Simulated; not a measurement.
# TiCo3: a sublattice displacement scan

This session takes TiCo3 and sets out to measure how stiffly every Ti atom is held.

Method: DFT r2SCAN, scalar-relativistic, plane waves, PAW.

1 further run of the same task is left out (set aside as unsound or not needed).

**1. The system as given**

It takes space group Pm-3m (No. 221, cubic). Conventional cell: a = 3.587 Å, b = 3.587 Å, c = 3.587 Å, α = 90.00°, β = 90.00°, γ = 90.00°. Ti (site symmetry m-3m) is surrounded by 12 Co at 2.54 Å. Around Co (site symmetry 4/mmm) lie 4 Ti at 2.54 Å and 8 Co at 2.54 Å.

As a file:

```cif
data_structure
_symmetry_space_group_name_H-M 'P 1'
_symmetry_Int_Tables_number 1
_cell_length_a 3.5872
_cell_length_b 3.5872
_cell_length_c 3.5872
_cell_angle_alpha 90.000
_cell_angle_beta 90.000
_cell_angle_gamma 90.000
_cell_volume 46.16
loop_
_atom_site_label
_atom_site_type_symbol
_atom_site_fract_x
_atom_site_fract_y
_atom_site_fract_z
_atom_site_occupancy
Ti1 Ti 0.00000 0.00000 0.00000 1
Co1 Co 0.00000 0.50000 0.50000 1
Co2 Co 0.50000 0.00000 0.50000 1
Co3 Co 0.50000 0.50000 0.00000 1
```

It is the result of an earlier relaxation at this level (volume 11.54 Å³/atom; gap on the mesh: none (metal), site moments up to 1.3 μB).

**2. The undisturbed cell**

input.yaml reads:

```yaml
crystal:
  lattice:
    - [3.5872013979, 0.0, 0.0]
    - [0.0, 3.5872013979, 0.0]
    - [0.0, 0.0, 3.5872013979]
  atoms:
    - { symbol: Ti, position: [0.0, 0.0, 0.0], spin: -0.7 }
    - { symbol: Co, position: [0.0, 0.5, 0.5], spin: 1.46 }
    - { symbol: Co, position: [0.5, 0.0, 0.5], spin: 1.46 }
    - { symbol: Co, position: [0.5, 0.5, 0.0], spin: 1.46 }
basis:
  ecutwfc: 500
kpoints:
  mp_grid: { grid: [14, 14, 14] }
hamiltonian:
  xc: r2scan
scf:
  occupations: { method: gaussian, width: 0.15 }
output:
  forces: true
  stress: true
  eigenvalues: true
  populations: true
  write_density: true
  write_potential: true
  elf: true
  volumetric_format: npy
magnetization:
  spin_polarized: true
```

Run with:

```sh
$ dft run input.yaml --threads 1 --pin off --max-ram 2560MiB --backend cpu --events-out ev --progress --plain --runs-dir out
```

Standard output, cut to the lines that bear on the results:

```text
Warning: RAYON_NUM_THREADS=1 ignored (pool sized by the plan → 1); use --threads N
[...]
Pseudopotentials: kind: paw
Pseudopotential: Ti, paw, valence charge 12, recommended cutoff 500 eV (meta_gga), Ti.paw
Pseudopotential: Co, paw, valence charge 17, recommended cutoff 500 eV (meta_gga), Co.paw
Functional definition: r2SCAN
[...]
Crystal: 4 atoms, lattice volume = 46.160 Å³
Basis set: ecut = 500 eV, 1189 PW (Γ), exchange–correlation on 108×108×108 points (64 copies of the dense FFT grid, shifted against one another)
Bands: 41, of which v1, the nominal top of the filled ones, is band 32 counted from 1 (31 counted from 0)
Symmetry: 48 space group operations
Space group: Pm-3m (ITA 221), of the structure as read, at distance tolerance 3.6e-5 Å
Magnetic group: BNS 221.92 (UNI 1594), of the structure as read, at distance tolerance 3.6e-5 Å
k-points: 120 of 2744
[...]
Starting moments: Σ|m| = 5.08 μB on 4 of 4 sites
[...]
SCF iter   1: F=—  HF=-17898.055361 eV  |F-HF|=—  |Δ(HF+E_count)|=         —  Δρ=6.52e-2 (↑4.33e-2 ↓6.52e-2)  dr2=3.34e0  dr2_τ=2.85e-2  dr2_m=9.33e-2  M=3.098 μB ∫|m|=4.723 μB  β_m=1.00  ethr=3.10e-3  ⟨swp⟩=5.1  Hψ=30022  notcnv=0
[...]
spin=Collinear: Kerker preconditioning applied to the charge; magnetization (m = ρ↑ − ρ↓) channel mixes plain (no charge-response kernel on spin).
[...]
SCF iter  19: F=-17899.714228 eV  HF=-17899.714228 eV  |F-HF|=1.55e-9  |Δ(HF+E_count)|=   2.08e-7  Δρ=6.30e-6 (↑4.16e-6 ↓6.30e-6)  dr2=2.16e-8  dr2_τ=2.13e-10  dr2_m=8.97e-10  M=2.792 μB ∫|m|=5.208 μB  ethr=6.04e-11  ⟨swp⟩=11.6  Hψ=62867  notcnv=0
[...]
this state was not tested for a lower state beside it, because the mixer in use, unlike msr1, does not test its closes by its own steps (another_mixer; see scf.mixing.algorithm and scf.lower_state_search)
SCF converged after 19 iterations
Magnetization: 2.7924 μB (32.8962 up, 30.1038 down)
Absolute magnetization: 5.2107 μB (∫|ρ↑−ρ↓|, with the PAW one-centre terms)
Spin contamination: 0.4731 ħ² per cell (⟨S²⟩ above its minimum at these occupations)
Per-site moments (μB) at R_I (Å): [(-0.6414735382882409, 1.046320453998993), (1.3160536954995317, 1.046320453998993), (1.3160536954995314, 1.046320453998993), (1.3160536954995328, 1.046320453998993)]
Free energy (F): -17899.714228 eV
[...]
E sigma→0 (E₀):  -17899.695237 eV
Entropy (-TS):   -0.037981 eV (-9.495 meV/atom)
Fermi energy:    18.381132 eV
[...]
--- Forces (eV/Å), atoms counted from 1 ---
  atom   1  Ti     0.00000000     0.00000000     0.00000000
  atom   2  Co     0.00000000     0.00000000     0.00000000
  atom   3  Co    -0.00000000    -0.00000000    -0.00000000
  atom   4  Co    -0.00000000    -0.00000000     0.00000000
[...]
--- Stress (GPa, compression-positive) ---
       -0.186235       0.000000       0.000000
        0.000000      -0.186235       0.000000
        0.000000       0.000000      -0.186235
  P = ⅓ Tr σ = -0.1862 GPa (-1.862 kbar)
--- Band table (eV; the first three rows and the last of 240) ---
[...]
--- Löwdin populations: 4 sites ---
  site symbol       q [e]    m [muB]
     0     Ti     11.8846    -0.9046
     1     Co     16.7672     1.3212
     2     Co     16.7672     1.3212
     3     Co     16.7672     1.3212
  spilling = 0.012916 (of n_electrons = 63.000000)
```

Wall time 64 s (1 thread of Intel Xeon 6975P-C (Granite Rapids), shared host); peak memory 0.84 GiB.

Per atom:

```
atom  moment in the atom's sphere (μB)  Löwdin electrons
 Ti1                             -0.64             11.88
 Co2                              1.32             16.77
 Co3                              1.32             16.77
 Co4                              1.32             16.77
```

The Löwdin counts miss 0.81 of the 63 electrons, which the atomic orbitals do not span, so they are no charges.

Density in a lattice plane of the grid's cell (edges 3.59 and 3.59 Å, at 0.000 of the third edge), which holds Ti and Co.

Values in e/Å³, 12 rows by 12 columns:
```
 8.46  6.50  2.39  0.53  0.24  0.23  0.23  0.23  0.24  0.53  2.39  6.50
 3.48  2.39  0.81  0.34  0.26  0.27  0.26  0.27  0.26  0.34  0.81  2.39
 0.69  0.53  0.34  0.32  0.40  0.59  0.71  0.59  0.40  0.32  0.34  0.53
 0.23  0.24  0.26  0.40  0.90  2.41  3.60  2.41  0.90  0.40  0.26  0.24
 0.22  0.23  0.27  0.59  2.41 13.10 26.12 13.10  2.41  0.59  0.27  0.23
 0.25  0.23  0.26  0.71  3.60 26.12 57.00 26.12  3.60  0.71  0.26  0.23
 0.22  0.23  0.27  0.59  2.41 13.10 26.12 13.10  2.41  0.59  0.27  0.23
 0.23  0.24  0.26  0.40  0.90  2.41  3.60  2.41  0.90  0.40  0.26  0.24
 0.69  0.53  0.34  0.32  0.40  0.59  0.71  0.59  0.40  0.32  0.34  0.53
 3.48  2.39  0.81  0.34  0.26  0.27  0.26  0.27  0.26  0.34  0.81  2.39
 8.46  6.50  2.39  0.53  0.24  0.23  0.23  0.23  0.24  0.53  2.39  6.50
10.17  8.46  3.48  0.69  0.23  0.22  0.25  0.22  0.23  0.69  3.48  8.46
```
Columns run along the first of these edges and rows up along the second, over one cell in 12 and 12 even steps from the bottom left corner. Atoms in the plane (fractional): Ti at (0.00, 0.00), Co at (0.50, 0.50).

ELF in the same plane.

Values, 12 rows by 12 columns:
```
0.28 0.51 0.57 0.18 0.17 0.36 0.41 0.36 0.17 0.18 0.57 0.51
0.62 0.57 0.30 0.14 0.26 0.29 0.27 0.29 0.26 0.14 0.30 0.57
0.22 0.18 0.14 0.21 0.23 0.18 0.15 0.18 0.23 0.21 0.14 0.18
0.13 0.17 0.26 0.23 0.23 0.32 0.38 0.32 0.23 0.23 0.26 0.17
0.35 0.36 0.29 0.18 0.32 0.72 0.88 0.72 0.32 0.18 0.29 0.36
0.45 0.41 0.27 0.15 0.38 0.88 0.98 0.88 0.38 0.15 0.27 0.41
0.35 0.36 0.29 0.18 0.32 0.72 0.88 0.72 0.32 0.18 0.29 0.36
0.13 0.17 0.26 0.23 0.23 0.32 0.38 0.32 0.23 0.23 0.26 0.17
0.22 0.18 0.14 0.21 0.23 0.18 0.15 0.18 0.23 0.21 0.14 0.18
0.62 0.57 0.30 0.14 0.26 0.29 0.27 0.29 0.26 0.14 0.30 0.57
0.28 0.51 0.57 0.18 0.17 0.36 0.41 0.36 0.17 0.18 0.57 0.51
0.00 0.28 0.62 0.22 0.13 0.35 0.45 0.35 0.13 0.22 0.62 0.28
```
Columns run along the first of these edges and rows up along the second, over one cell in 12 and 12 even steps from the bottom left corner. Atoms in the plane (fractional): Ti at (0.00, 0.00), Co at (0.50, 0.50).

Both are smooth fields of the valence electrons: close to the nuclei they are not physical.

Spin density (up less down) in a lattice plane of the grid's cell (edges 3.59 and 3.59 Å, at 0.000 of the third edge), which holds Ti and Co.

Ten even steps from '0' (-0.57 e/Å³) to '9' (5.96 e/Å³):
```
000000000000000000000000
000000000000000000000000
000000000000000000000000
000000000000000000000000
000000000000100000000000
000000000011111000000000
000000000111211100000000
000000001112321110000000
000000011135753111000000
000000111247974211100000
000000011135753111000000
000000001112321110000000
000000000111211100000000
000000000011111000000000
000000000000100000000000
000000000000000000000000
000000000000000000000000
000000000000000000000000
000000000000000000000000
000000000000000000000000
```
Columns run along the first of these edges and rows up along the second, over one cell in 24 and 20 even steps from the bottom left corner. Atoms in the plane (fractional): Ti at (0.00, 0.00), Co at (0.50, 0.50).

The reference gives a free energy of -17899.7142 eV, pressure -0.19 GPa, largest force 0.000 eV/Å and gap on the mesh none (metal).

**3. The scan: a sublattice displacement scan**

Every Ti atom is moved by x along the Cartesian unit vector (-1.000, 0.000, 0.000); the cell and all other atoms stay fixed. Forces below are components along that vector, summed over the moved atoms.

**4. At x = -0.500 Å**

input.yaml, as its differences from that of step 2:

```diff
@@ -6,3 +6,3 @@
   atoms:
-    - { symbol: Ti, position: [0.0, 0.0, 0.0], spin: -0.7 }
+    - { symbol: Ti, position: [0.1393844238, 0.0, 0.0], spin: -0.7 }
     - { symbol: Co, position: [0.0, 0.5, 0.5], spin: 1.46 }
@@ -23,6 +23,2 @@
   populations: true
-  write_density: true
-  write_potential: true
-  elf: true
-  volumetric_format: npy
 magnetization:
```

Run with:

```sh
$ dft run input.yaml --threads 1 --pin off --max-ram 2560MiB --backend cpu --events-out ev --progress --plain --runs-dir out
```

Standard output, cut to the lines that bear on the results:

```text
Warning: RAYON_NUM_THREADS=1 ignored (pool sized by the plan → 1); use --threads N
[...]
[... 4 set-up lines as earlier in the session ...]
[...]
Crystal: 4 atoms, lattice volume = 46.160 Å³
Basis set: ecut = 500 eV, 1189 PW (Γ), exchange–correlation on 108×108×108 points (64 copies of the dense FFT grid, shifted against one another)
Bands: 41, of which v1, the nominal top of the filled ones, is band 32 counted from 1 (31 counted from 0)
Symmetry: 8 space group operations
Space group: P4mm (ITA 99), of the structure as read, at distance tolerance 3.6e-5 Å
Magnetic group: BNS 99.163 (UNI 823), of the structure as read, at distance tolerance 3.6e-5 Å
k-points: 288 of 2744 (time reversal used)
[...]
Free energy (F): -17898.587281 eV
[...]
E sigma→0 (E₀):  -17898.571704 eV
Entropy (-TS):   -0.031155 eV (-7.789 meV/atom)
Fermi energy:    18.241522 eV
[...]
--- Forces (eV/Å), atoms counted from 1 ---
  atom   1  Ti    -4.29902607     0.00000000     0.00000000
  atom   2  Co    -0.24045292     0.00000000     0.00000000
  atom   3  Co     2.26966981    -0.00000000     0.00000000
  atom   4  Co     2.26966981    -0.00000000     0.00000000
[...]
--- Stress (GPa, compression-positive) ---
        4.074398      -0.000000       0.000000
       -0.000000      15.097649       0.000000
        0.000000       0.000000      15.097649
  P = ⅓ Tr σ = 11.4232 GPa (114.232 kbar)
--- Band table (eV; the first three rows and the last of 576) ---
[...]
--- Löwdin populations: 4 sites ---
  site symbol       q [e]    m [muB]
     0     Ti     11.9148    -0.6505
     1     Co     16.6584     1.6998
     2     Co     16.8422     0.9616
     3     Co     16.8422     0.9616
  spilling = 0.011785 (of n_electrons = 63.000000)
```

It took 4.8 min on 1 thread of Intel Xeon 6975P-C (Granite Rapids), shared host; peak memory 1.2 GiB.

Per atom:

```
atom  moment in the atom's sphere (μB)  Löwdin electrons
 Ti1                             -0.40             11.91
 Co2                              1.71             16.66
 Co3                              0.96             16.84
 Co4                              0.96             16.84
```

The Löwdin counts miss 0.74 of the 63 electrons, which the atomic orbitals do not span, so they are no charges.

**5. x = 0.375 Å**

input.yaml, as its differences from that of step 4:

```diff
@@ -6,3 +6,3 @@
   atoms:
-    - { symbol: Ti, position: [0.1393844238, 0.0, 0.0], spin: -0.7 }
+    - { symbol: Ti, position: [-0.1045383179, 0.0, 0.0], spin: -0.7 }
     - { symbol: Co, position: [0.0, 0.5, 0.5], spin: 1.46 }
```

Run with:

```sh
$ dft run input.yaml --threads 1 --pin off --max-ram 2560MiB --backend cpu --events-out ev --progress --plain --runs-dir out
```

Standard output, cut to the lines that bear on the results:

```text
Warning: RAYON_NUM_THREADS=1 ignored (pool sized by the plan → 1); use --threads N
[...]
[... 4 set-up lines as earlier in the session ...]
[...]
Crystal: 4 atoms, lattice volume = 46.160 Å³
Basis set: ecut = 500 eV, 1189 PW (Γ), exchange–correlation on 108×108×108 points (64 copies of the dense FFT grid, shifted against one another)
Bands: 41, of which v1, the nominal top of the filled ones, is band 32 counted from 1 (31 counted from 0)
[... 2 set-up lines as earlier in the session ...]
Magnetic group: BNS 99.163 (UNI 823), of the structure as read, at distance tolerance 3.6e-5 Å
k-points: 288 of 2744 (time reversal used)
[...]
Free energy (F): -17899.061014 eV
[...]
E sigma→0 (E₀):  -17899.041966 eV
Entropy (-TS):   -0.038096 eV (-9.524 meV/atom)
Fermi energy:    18.265964 eV
[...]
--- Forces (eV/Å), atoms counted from 1 ---
  atom   1  Ti     3.32766677    -0.00000000     0.00000000
  atom   2  Co     0.20380206    -0.00000000     0.00000000
  atom   3  Co    -1.76570094     0.00000000     0.00000000
  atom   4  Co    -1.76570094     0.00000000     0.00000000
[...]
--- Stress (GPa, compression-positive) ---
        1.524576      -0.000000       0.000000
       -0.000000       8.753355       0.000000
        0.000000       0.000000       8.753355
  P = ⅓ Tr σ = 6.3438 GPa (63.438 kbar)
--- Band table (eV; the first three rows and the last of 576) ---
[...]
--- Löwdin populations: 4 sites ---
  site symbol       q [e]    m [muB]
     0     Ti     11.8989    -0.7733
     1     Co     16.7008     1.5683
     2     Co     16.8136     1.1096
     3     Co     16.8136     1.1096
  spilling = 0.012270 (of n_electrons = 63.000000)
```

Run time: 5 min. Hardware: 1 thread of Intel Xeon 6975P-C (Granite Rapids), shared host; peak memory 1.2 GiB.

(Part 1 of 2 ends here.)
